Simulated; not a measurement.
# C₂H₇FSi₂: a spread of methods and bases

Aim: run C₂H₇FSi₂ under a spread of inputs, and see what each costs and gives.

Program: an electronic-structure code, Gaussian basis. Level of theory: the settings change from run to run. These are calculated values, not measurements.

## Step 1: The relaxed structure

The structure was relaxed beforehand with PBE0-D4 in a triple-zeta def2 set.

SMILES `FC1C[SiH2][SiH2]1`, 12 atoms, charge 0, spin multiplicity 1.

Atoms are counted from 1 here; the program's logs count them from 0.

Bond lengths: F1–C2 1.401 Å, C2–C3 1.535 Å, C2–Si5 1.932 Å, C2–H6 1.093 Å, C3–Si4 1.911 Å, C3–H7 1.093 Å, C3–H8 1.096 Å, Si4–Si5 2.333 Å, Si4–H9 1.486 Å, Si4–H10 1.488 Å, Si5–H11 1.485 Å, Si5–H12 1.490 Å. Angles: F1–C2–C3 108.3°, F1–C2–Si5 107.3°, F1–C2–H6 106.9°, C3–C2–Si5 98.4°, C3–C2–H6 114.3°, Si5–C2–H6 120.9°, C2–C3–Si4 99.2°, C2–C3–H7 112.7°, C2–C3–H8 108.8°, Si4–C3–H7 119.6°, Si4–C3–H8 108.2°, H7–C3–H8 107.8°, C3–Si4–Si5 76.1°, C3–Si4–H9 113.7°, C3–Si4–H10 116.2°, Si5–Si4–H9 116.0°, Si5–Si4–H10 122.5°, H9–Si4–H10 109.0° and more.

Geometry (Å):

```
F    -0.7259    1.8612    0.5079
C     0.0208    0.7480    0.9170
C    -0.8226   -0.5117    0.6774
Si   -0.4752   -0.7633   -1.1850
Si    1.3741    0.4404   -0.4271
H     0.2944    0.9144    1.9619
H    -1.8531   -0.4017    1.0238
H    -0.3720   -1.3472    1.2252
H    -1.4118   -0.0276   -2.0729
H    -0.3759   -2.1734   -1.6490
H     1.9738    1.6468   -1.0529
H     2.4503   -0.4411    0.1076
```

## Step 2: HF/cc-pVTZ

Options: a point charge of 1.00 e beside it.

Input file in.yaml:

```yaml
crystal:
  periodic: [false, false, false]
  atoms:
    - {symbol: F, position_ang: [-0.725864, 1.861183, 0.507929]}
    - {symbol: C, position_ang: [0.020831, 0.747984, 0.916951]}
    - {symbol: C, position_ang: [-0.822573, -0.511689, 0.677359]}
    - {symbol: Si, position_ang: [-0.475178, -0.763350, -1.184978]}
    - {symbol: Si, position_ang: [1.374113, 0.440383, -0.427061]}
    - {symbol: H, position_ang: [0.294386, 0.914374, 1.961885]}
    - {symbol: H, position_ang: [-1.853086, -0.401719, 1.023760]}
    - {symbol: H, position_ang: [-0.372019, -1.347223, 1.225166]}
    - {symbol: H, position_ang: [-1.411842, -0.027619, -2.072885]}
    - {symbol: H, position_ang: [-0.375897, -2.173350, -1.648963]}
    - {symbol: H, position_ang: [1.973777, 1.646789, -1.052867]}
    - {symbol: H, position_ang: [2.450254, -0.441062, 0.107604]}
basis:
  gaussian: {orbitals: cc-pVTZ, point_charges: [{charge: 1.00, position_ang: [6.788, 0.339, -0.671]}]}
hamiltonian: {xc: {name: HF}}
output: {forces: true}
```

Started as:

```bash
> dft run in.yaml --threads 4 --pin off --events-out ev --progress --plain --max-ram 10444MiB
```

Log, shortened:

```text
Functional definition: HF
  name "HF"
  cite "Fock, Z. Phys. 61, 126 (1930) doi:10.1007/BF01340294"
  parent pbe
[...]
1749 factors; their error is unknown
[...]
mean field -20603.56407831 eV, -757.1670142806 hartree, gradient 2.7e-5 eV, S^2 0.000000; 0 other end points of the search recorded, 0 dependent functions left out
[...]
reference -20603.56407831 eV, -757.1670142806 hartree; 28, 28 occupied and 228, 228 virtual orbitals, 1749 factors
Total energy: -20603.56407831 eV, -757.1670142806 hartree
Atom 0 at    -0.725864     1.861183     0.507929 Å, force     0.444136    -0.588090     0.175354 eV/Å
Atom 1 at     0.020831     0.747984     0.916951 Å, force    -0.076705     0.653294     0.439852 eV/Å
Atom 2 at    -0.822573    -0.511689     0.677359 Å, force    -0.274347    -0.227891     0.294676 eV/Å
Atom 3 at    -0.475178    -0.763350    -1.184978 Å, force    -0.508863    -0.311802    -0.406694 eV/Å
Atom 4 at     1.374113     0.440383    -0.427061 Å, force    -0.073538     0.217382    -0.029243 eV/Å
Atom 5 at     0.294386     0.914374     1.961885 Å, force    -0.166500    -0.038397    -0.437997 eV/Å
Atom 6 at    -1.853086    -0.401719     1.023760 Å, force     0.362180    -0.029959    -0.141802 eV/Å
Atom 7 at    -0.372019    -1.347223     1.225166 Å, force    -0.132720     0.240150    -0.116687 eV/Å
Atom 8 at    -1.411842    -0.027619    -2.072885 Å, force     0.179556    -0.072117     0.089803 eV/Å
Atom 9 at    -0.375897    -2.173350    -1.648963 Å, force     0.050795     0.172908     0.063196 eV/Å
Atom 10 at     1.973777     1.646789    -1.052867 Å, force     0.087572    -0.109258     0.070793 eV/Å
Atom 11 at     2.450254    -0.441062     0.107604 Å, force     0.142988     0.089127    -0.005825 eV/Å
Dipole moment:    -0.123049    -0.362223     0.101682 e Å
```

It took 3.5 s on 4 threads, shared host; peak memory 0.85 GiB.

Largest force 0.791 eV/Å, dipole 1.90 D.

## Step 3: HF/def2-TZVPP

This run has charge -1, multiplicity 2, restricted open-shell orbitals, atoms shaken by 0.03 Å, the search for lower states set to full.

Input file in.yaml:

```yaml
crystal:
  periodic: [false, false, false]
  atoms:
    - {symbol: F, position_ang: [-0.725559, 1.844452, 0.526461]}
    - {symbol: C, position_ang: [0.071686, 0.687360, 0.905857]}
    - {symbol: C, position_ang: [-0.806862, -0.495900, 0.645774]}
    - {symbol: Si, position_ang: [-0.519570, -0.775898, -1.167033]}
    - {symbol: Si, position_ang: [1.390438, 0.409346, -0.419895]}
    - {symbol: H, position_ang: [0.365713, 0.953955, 1.926707]}
    - {symbol: H, position_ang: [-1.828060, -0.417202, 1.051374]}
    - {symbol: H, position_ang: [-0.395218, -1.380051, 1.220408]}
    - {symbol: H, position_ang: [-1.427117, -0.027533, -2.066194]}
    - {symbol: H, position_ang: [-0.385913, -2.153578, -1.617429]}
    - {symbol: H, position_ang: [1.980209, 1.637229, -1.060442]}
    - {symbol: H, position_ang: [2.466975, -0.430927, 0.111865]}
basis:
  gaussian: {orbitals: def2-TZVPP}
total_charge: -1
magnetization: {spin_polarized: false, initial_magnetization: 1}
hamiltonian: {xc: {name: HF}}
scf: {lower_state_search: full}
output: {forces: true}
```

Same command.

Log, shortened:

```text
Functional definition: HF
  name "HF"
  cite "Fock, Z. Phys. 61, 126 (1930) doi:10.1007/BF01340294"
  parent pbe
[...]
1742 factors; their error is unknown
[...]
mean field -20600.96814132 eV, -757.0716153556 hartree, gradient 3.1e-6 eV, S^2 0.750000; 7 other end points of the search recorded, 0 dependent functions left out
[...]
reference -20600.96814132 eV, -757.0716153556 hartree; 29, 28 occupied and 246, 247 virtual orbitals, 1742 factors
Total energy: -20600.96814132 eV, -757.0716153556 hartree
Atom 0 at    -0.725559     1.844452     0.526461 Å, force     0.634421    -0.739495     0.082606 eV/Å
Atom 1 at     0.071686     0.687360     0.905857 Å, force    -0.750933     2.308441     0.629733 eV/Å
Atom 2 at    -0.806862    -0.495900     0.645774 Å, force    -1.374035    -2.242947     2.448039 eV/Å
Atom 3 at    -0.519570    -0.775898    -1.167033 Å, force    -0.229163     0.529351    -1.087375 eV/Å
Atom 4 at     1.390438     0.409346    -0.419895 Å, force     2.014487     0.663034    -1.681240 eV/Å
Atom 5 at     0.365713     0.953955     1.926707 Å, force    -0.173255    -0.667119    -0.295858 eV/Å
Atom 6 at    -1.828060    -0.417202     1.051374 Å, force     0.441876     0.290643    -0.275782 eV/Å
Atom 7 at    -0.395218    -1.380051     1.220408 Å, force    -0.143489     0.910234    -0.745434 eV/Å
Atom 8 at    -1.427117    -0.027533    -2.066194 Å, force    -0.439832    -0.220513    -0.049615 eV/Å
Atom 9 at    -0.385913    -2.153578    -1.617429 Å, force    -0.142643    -0.556440    -0.127144 eV/Å
Atom 10 at     1.980209     1.637229    -1.060442 Å, force    -0.227752    -0.185401     0.407088 eV/Å
Atom 11 at     2.466975    -0.430927     0.111865 Å, force     0.390318    -0.089787     0.694981 eV/Å
Dipole moment:    -0.521530    -0.279254     0.427424 e Å
```

It took 40 s on 4 threads, shared host; peak memory 1.4 GiB.

Largest force 3.593 eV/Å.

## Step 4: CAM-B3LYP/cc-pVDZ

Options: charge +1, multiplicity 2, atoms shaken by 0.15 Å, a grid of angular degree 11, D3(BJ) with three-body dispersion.

Input file in.yaml:

```yaml
crystal:
  periodic: [false, false, false]
  atoms:
    - {symbol: F, position_ang: [-0.817995, 1.874392, 0.845036]}
    - {symbol: C, position_ang: [0.233705, 0.540001, 0.930848]}
    - {symbol: C, position_ang: [-0.775210, -0.476308, 0.683610]}
    - {symbol: Si, position_ang: [-0.430938, -0.646568, -1.101852]}
    - {symbol: Si, position_ang: [1.156957, 0.584580, -0.171402]}
    - {symbol: H, position_ang: [0.504270, 1.100691, 2.137313]}
    - {symbol: H, position_ang: [-1.933442, -0.308156, 0.982515]}
    - {symbol: H, position_ang: [-0.536101, -1.346273, 0.975346]}
    - {symbol: H, position_ang: [-1.670765, -0.097751, -2.315202]}
    - {symbol: H, position_ang: [-0.481218, -1.828169, -1.655520]}
    - {symbol: H, position_ang: [1.827116, 1.801137, -1.041751]}
    - {symbol: H, position_ang: [2.438512, -0.621423, 0.202626]}
basis:
  gaussian: {orbitals: cc-pVDZ, final_grid: {core_spheres: 5, valence_spheres: 4, degree: 11}}
total_charge: 1
magnetization: {spin_polarized: true, initial_magnetization: 1}
hamiltonian: {xc: {name: CAM-B3LYP}, dispersion: d3bjatm}
```

The command is unchanged.

Log, shortened:

```text
Functional definition: CAM-B3LYP
  name "CAM-B3LYP"
  cite "Yanai, Tew & Handy, Chem. Phys. Lett. 393, 51 (2004) doi:10.1016/j.cplett.2004.06.011"
  cite "Iikura, Tsuneda, Yanai & Hirao, J. Chem. Phys. 115, 3540 (2001) doi:10.1063/1.1383587"
  cite "Becke, Phys. Rev. A 38, 3098 (1988) doi:10.1103/PhysRevA.38.3098"
  cite "Lee, Yang & Parr, Phys. Rev. B 37, 785 (1988) doi:10.1103/PhysRevB.37.785"
  cite "Vosko, Wilk & Nusair, Can. J. Phys. 58, 1200 (1980) doi:10.1139/p80-159"
[...]
  # Exact exchange under (alpha + beta erf(omega r))/r, Becke's under what is left of 1/r.
[...]
1059 factors; integrals over basis functions are off by at most 1.1e-3 eV
395 factors; integrals over basis functions are off by at most 1.5e-5 eV
[...]
mean field -20638.69392641 eV, -758.4580123863 hartree, gradient 3.2e-5 eV, S^2 0.763120; 4 other end points of the search recorded, 0 dependent functions left out
reference -20638.69399893 eV, -758.4580150514 hartree; 28, 27 occupied and 85, 86 virtual orbitals, 1059 factors
Total energy: -20638.95385099 eV, -758.4675644385 hartree
```

Run time: 3.7 s. Hardware: 4 threads, shared host; peak memory 0.36 GiB.

⟨S²⟩ 0.763.

## Step 5: MP2/def2-SVP

Set apart from the defaults: atoms shaken by 0.15 Å.

Input file in.yaml:

```yaml
crystal:
  periodic: [false, false, false]
  atoms:
    - {symbol: F, position_ang: [-0.698432, 1.747322, 0.528458]}
    - {symbol: C, position_ang: [0.394532, 0.726767, 0.736840]}
    - {symbol: C, position_ang: [-0.695184, -0.660350, 0.716753]}
    - {symbol: Si, position_ang: [-0.559848, -0.627039, -1.355692]}
    - {symbol: Si, position_ang: [1.594357, 0.563599, -0.558605]}
    - {symbol: H, position_ang: [0.538494, 0.690363, 2.072451]}
    - {symbol: H, position_ang: [-1.793605, -0.623538, 0.880301]}
    - {symbol: H, position_ang: [-0.146775, -1.301392, 1.047293]}
    - {symbol: H, position_ang: [-1.502723, -0.194297, -2.099609]}
    - {symbol: H, position_ang: [-0.423536, -2.215638, -1.835367]}
    - {symbol: H, position_ang: [2.049709, 1.581561, -1.254754]}
    - {symbol: H, position_ang: [2.413296, -0.278802, 0.130690]}
basis:
  gaussian: {orbitals: def2-SVP}
hamiltonian: {xc: {name: HF}}
correlation: {method: mp2}
```

Launched as before.

Log:

```text
Functional definition: HF
  name "HF"
  cite "Fock, Z. Phys. 61, 126 (1930) doi:10.1007/BF01340294"
  parent pbe
  exchange = exact_x
  correlation = 0
1113 factors; integrals over basis functions are off by at most 1.3e-3 eV
mean field evaluation 1: about -20582.8802 eV, gradient 3.3e1 eV
mean field evaluation 2: about -20582.9377 eV, gradient 3.3e1 eV
mean field evaluation 4: about -20586.3571 eV, gradient 4.0e0 eV
mean field evaluation 8: about -20586.4314 eV, gradient 3.0e-1 eV
mean field -20586.43195278 eV, -756.5374202800 hartree, gradient 2.3e-6 eV, S^2 0.000000; 0 other end points of the search recorded, 0 dependent functions left out
13 core orbitals not correlated: weight in the atoms' cores, before any rotation towards them, 1.000 or more for the frozen orbitals, at most 0.000 for the correlated occupied ones
reference -20586.43195278 eV, -756.5374202800 hartree; 15, 15 occupied and 85, 85 virtual orbitals, 1113 factors
second order -18.21843189 eV of doubles, -0.00000000 eV of singles
Total energy: -20604.65038467 eV, -757.2069353030 hartree
```

Wall time 0.8 s (4 threads, shared host).

(Part 1 of 2 ends here.)
